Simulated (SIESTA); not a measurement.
Crystal: MgSi.

```xyz
2
Lattice="2.9084 0.0000 0.0000 0.0000 2.9084 0.0000 0.0000 0.0000 4.1034" Properties=species:S:1:pos:R:3 pbc="T T T"
Si    1.4542    1.4542    2.0517
Mg    0.0000    0.0000    0.0000
```

The cell comes from a database or a generator and needn't be the stable form of this composition.

```yaml
Program: SIESTA 5.4.2
Task: relaxation of cell and atoms
Functional: PBE
Potentials_or_basis: SG15 1.2 (PBE files) or PseudoDojo by element
Basis: DZP (energy shift 0.003 Ry; two zetas on semicore shells)
Grid_cutoff: 800 Ry
Energy_shift: 0.003 Ry
k_mesh: 9 × 9 × 7
Occupations: fermi-dirac, width 0.05 eV
Spin: no spin polarisation
```

At the start: pressure 2.8 GPa; volume 17.35 Å³/atom.

Problem. How do energy, volume and symmetry change on relaxing?

Solution. Over 7 steps the energy falls by 29.8 meV/atom and the volume is 18.32 Å³/atom (+5.6 %); space group P4/mmm (No. 123, to 0.05 Å).

Step by step:
| step | energy change (eV) | largest force (eV/Å) | pressure (GPa) | volume (Å³) |
| --- | --- | --- | --- | --- |
| 1 | 0.0000 | 0.0000 | 2.77 | 34.71 |
| 2 | -0.0095 | 0.0000 | 2.31 | 34.93 |
| 3 | -0.0531 | 0.0000 | -1.05 | 37.12 |
| 4 | -0.0557 | 0.0000 | -1.39 | 37.44 |
| 5 | -0.0573 | 0.0000 | -1.12 | 37.27 |
| 6 | -0.0596 | 0.0000 | 0.08 | 36.59 |
| 7 | -0.0596 | 0.0000 | 0.00 | 36.64 |

Final structure:
```
Si Mg
1.0
     3.04666    0.00000    0.00000
     0.00000    3.04666    0.00000
     0.00000    0.00000    3.94784
Si Mg
1 1
Direct
  0.50000 0.50000 0.50000
  0.00000 0.00000 0.00000
```

Caveat: the basis of atomic orbitals isn't converged, which shifts pressures, moduli and gaps.

The PBE cell relaxation behind this (2 atoms in its input) took 4.1 min of wall time on one thread of Arm Neoverse V2. The host was shared with other jobs, which can slow a run.
